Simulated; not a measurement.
# C2H9FGaN: a spread of methods and bases, part 2 of 2

Gaussian basis; the settings change from run to run. Earlier steps stand in the parts before.

### Step 9. B2PLYP/def2-TZVPP

This run has density fitting with def2-universal-jkfit, a point charge of 2.00 e beside it.

File in.yaml:

```yaml
crystal:
  periodic: [false, false, false]
  atoms:
    - {symbol: C, position_ang: [-1.735797, 0.974219, -0.208289]}
    - {symbol: Ga, position_ang: [0.157464, 0.420509, -0.259668]}
    - {symbol: C, position_ang: [1.510180, 0.615076, 1.163546]}
    - {symbol: N, position_ang: [0.042689, -1.705655, -0.548700]}
    - {symbol: F, position_ang: [0.867851, 0.546477, -1.917650]}
    - {symbol: H, position_ang: [-2.264768, 0.544838, 0.646943]}
    - {symbol: H, position_ang: [-1.814555, 2.060922, -0.126592]}
    - {symbol: H, position_ang: [-2.255623, 0.676098, -1.121893]}
    - {symbol: H, position_ang: [2.461920, 0.170727, 0.862584]}
    - {symbol: H, position_ang: [1.694368, 1.670639, 1.377093]}
    - {symbol: H, position_ang: [1.189161, 0.145845, 2.097635]}
    - {symbol: H, position_ang: [-0.430892, -2.259993, 0.154748]}
    - {symbol: H, position_ang: [0.990224, -2.051724, -0.651955]}
    - {symbol: H, position_ang: [-0.425022, -1.837176, -1.439100]}
basis:
  gaussian: {orbitals: def2-TZVPP, fitting: {mean_field: def2-universal-jkfit}, point_charges: [{charge: 2.00, position_ang: [5.650, -0.476, -0.112]}]}
hamiltonian: {xc: {name: B2PLYP}}
output: {forces: true}
```

Launch:

```sh
> dft run in.yaml --threads 4 --pin off --events-out ev --progress --plain --max-ram 11315MiB
```

Log, cut to the lines that bear on the results:

```text
Functional definition: B2PLYP
  name "B2PLYP"
  cite "Grimme, J. Chem. Phys. 124, 034108 (2006) doi:10.1063/1.2148954"
  cite "Becke, Phys. Rev. A 38, 3098 (1988) doi:10.1103/PhysRevA.38.3098"
  cite "Lee, Yang & Parr, Phys. Rev. B 37, 785 (1988) doi:10.1103/PhysRevB.37.785"
[...]
732 factors; integrals over basis functions are off by at most 1.6e0 eV
[...]
mean field -58787.48994671 eV, -2160.4004079497 hartree, gradient 3.2e-6 eV, S^2 0.000000; 0 other end points of the search recorded, 0 dependent functions left out
13 core orbitals not correlated: weight in the atoms' cores, before any rotation towards them, 1.000 or more for the frozen orbitals, at most 0.000 for the correlated occupied ones
reference -58787.49013624 eV, -2160.4004149150 hartree; 21, 21 occupied and 264, 264 virtual orbitals, 732 factors
second order -35.56205164 eV of doubles, -0.00000000 eV of singles
[...]
Atom 4 at     0.867851     0.546477    -1.917650 Å, force     0.639937    -0.061928     0.020031 eV/Å
Atom 5 at    -2.264768     0.544838     0.646943 Å, force     0.068964     0.056180    -0.105907 eV/Å
Atom 6 at    -1.814555     2.060922    -0.126592 Å, force    -0.007708    -0.127219    -0.010284 eV/Å
Atom 7 at    -2.255623     0.676098    -1.121893 Å, force     0.137357     0.009206     0.100814 eV/Å
Atom 8 at     2.461920     0.170727     0.862584 Å, force     0.676277    -0.303819    -0.142375 eV/Å
Atom 9 at     1.694368     1.670639     1.377093 Å, force     0.020050    -0.096413    -0.019610 eV/Å
Atom 10 at     1.189161     0.145845     2.097635 Å, force     0.151383    -0.000456    -0.131783 eV/Å
Atom 11 at    -0.430892    -2.259993     0.154748 Å, force    -0.047160    -0.038353    -0.034924 eV/Å
Atom 12 at     0.990224    -2.051724    -0.651955 Å, force    -0.248939    -0.174909    -0.046542 eV/Å
Atom 13 at    -0.425022    -1.837176    -1.439100 Å, force    -0.045559    -0.028751     0.001869 eV/Å
Dipole moment:    -0.962022    -0.858601     0.348757 e Å
```

Wall time 12 s (4 threads of Arm Neoverse V2, shared host); peak memory 0.79 GiB.

Largest force 1.209 eV/Å, dipole 6.42 D.

### Step 10. B3LYP5/def2-mTZVP

Options: charge +1, multiplicity 2, restricted open-shell orbitals, coordinates scaled by 1.05, relativity set to none.

File in.yaml:

```yaml
crystal:
  periodic: [false, false, false]
  atoms:
    - {symbol: C, position_ang: [-1.822586, 1.022930, -0.218704]}
    - {symbol: Ga, position_ang: [0.165338, 0.441535, -0.272651]}
    - {symbol: C, position_ang: [1.585689, 0.645829, 1.221723]}
    - {symbol: N, position_ang: [0.044824, -1.790938, -0.576135]}
    - {symbol: F, position_ang: [0.911243, 0.573801, -2.013533]}
    - {symbol: H, position_ang: [-2.378007, 0.572080, 0.679290]}
    - {symbol: H, position_ang: [-1.905283, 2.163968, -0.132921]}
    - {symbol: H, position_ang: [-2.368404, 0.709903, -1.177988]}
    - {symbol: H, position_ang: [2.585016, 0.179263, 0.905714]}
    - {symbol: H, position_ang: [1.779087, 1.754171, 1.445947]}
    - {symbol: H, position_ang: [1.248619, 0.153137, 2.202516]}
    - {symbol: H, position_ang: [-0.452436, -2.372993, 0.162486]}
    - {symbol: H, position_ang: [1.039735, -2.154310, -0.684552]}
    - {symbol: H, position_ang: [-0.446273, -1.929035, -1.511055]}
basis:
  gaussian: {orbitals: def2-mTZVP}
total_charge: 1
magnetization: {spin_polarized: false, initial_magnetization: 1}
hamiltonian: {xc: {name: B3LYP5}, pseudopotentials: {relativity: none}}
output: {forces: true}
```

Launched as before.

Log, cut to the lines that bear on the results:

```text
Functional definition: B3LYP5
  name "B3LYP5"
  cite "Stephens, Devlin, Chabalowski & Frisch, J. Phys. Chem. 98, 11623 (1994) doi:10.1021/j100096a001"
  cite "Becke, Phys. Rev. A 38, 3098 (1988) doi:10.1103/PhysRevA.38.3098"
  cite "Lee, Yang & Parr, Phys. Rev. B 37, 785 (1988) doi:10.1103/PhysRevB.37.785"
  cite "Vosko, Wilk & Nusair, Can. J. Phys. 58, 1200 (1980) doi:10.1139/p80-159"
[...]
1307 factors; integrals over basis functions are off by at most 1.2e-3 eV
[...]
mean field -58795.38640532 eV, -2160.6905974511 hartree, gradient 3.6e-5 eV, S^2 0.750000; 2 other end points of the search recorded, 0 dependent functions left out
[...]
reference -58795.38668790 eV, -2160.6906078358 hartree; 34, 33 occupied and 105, 106 virtual orbitals, 1307 factors
Total energy: -58795.38668790 eV, -2160.6906078358 hartree
[...]
Atom 4 at     0.911243     0.573801    -2.013533 Å, force    -0.863098    -0.018621     2.039710 eV/Å
Atom 5 at    -2.378007     0.572080     0.679290 Å, force     1.226488     0.415154    -1.130868 eV/Å
Atom 6 at    -1.905283     2.163968    -0.132921 Å, force     0.574932    -1.576932    -0.111483 eV/Å
Atom 7 at    -2.368404     0.709903    -1.177988 Å, force     1.375636     0.132206     1.071201 eV/Å
Atom 8 at     2.585016     0.179263     0.905714 Å, force    -1.674988     0.455173    -0.208213 eV/Å
Atom 9 at     1.779087     1.754171     1.445947 Å, force    -0.582615    -1.447481    -0.629124 eV/Å
Atom 10 at     1.248619     0.153137     2.202516 Å, force     0.038760     0.569508    -1.621587 eV/Å
Atom 11 at    -0.452436    -2.372993     0.162486 Å, force     0.831829     0.772280    -1.283199 eV/Å
Atom 12 at     1.039735    -2.154310    -0.684552 Å, force    -1.667326     0.374817     0.098700 eV/Å
Atom 13 at    -0.446273    -1.929035    -1.511055 Å, force     0.848601    -0.008392     1.486642 eV/Å
Dipole moment:    -0.432838    -0.667789     0.846941 e Å
```

Run time: 4.5 s. Hardware: 4 threads of Arm Neoverse V2, shared host; peak memory 0.48 GiB.

Largest force 3.164 eV/Å.

### Step 11. The runs in one table

| level | charge | multiplicity | geometry | functions | energy (eV) | time |
| --- | --- | --- | --- | --- | --- | --- |
| CCSD/6-31G | 0 | 1 | shaken | 83 | -58727.666 | 1.6 s |
| B2GP-PLYP/pcseg-2 | 0 | 1 | relaxed | 289 | -58791.268 | 26 s |
| SPW92/cc-pVDZ | 0 | 1 | relaxed | 128 | -58673.388 | 3.5 s |
| rPW86-PBE/aug-cc-pVDZ | 0 | 1 | relaxed | 209 | -58842.256 | 8 s |
| r2SCANh/STO-3G | 0 | 1 | shaken | 47 | -58103.748 | 3.2 s |
| CAM-B3LYP/cc-pVTZ-DK | 1 | 2 | relaxed | 289 | -59324.287 | 14 s |
| B3LYP5/aug-cc-pVDZ | 0 | 1 | relaxed | 209 | -58802.644 | 8.5 s |
| B2PLYP/def2-TZVPP | 0 | 1 | relaxed, point charge | 298 | -58797.092 | 12 s |
| B3LYP5/def2-mTZVP | 1 | 2 | scaled | 139 | -58795.387 | 4.5 s |

### Step 12. Outcome

This closing draws on all 2 parts.

| quantity | value |
| --- | --- |
| runs | 9 |
| quickest | CCSD/6-31G, 1.6 s |
| slowest | B2GP-PLYP/pcseg-2, 26 s |
| spread of total energies, same state and geometry | 168.9 eV |
| dipole, same state and geometry | 5.08 to 5.16 D |

B2GP-PLYP/pcseg-2 took 15 times as long as CCSD/6-31G. The jobs differ in tasks and options as well as level. At the PBE0-D4/def2-TZVP geometry and in the same state, runs without warnings or point charges leave forces up to 1.01 eV/Å (SPW92/cc-pVDZ), against 8.4 eV/Å where the atoms were moved. At that geometry and state the dipole changes by 2 % between the lowest and highest value.
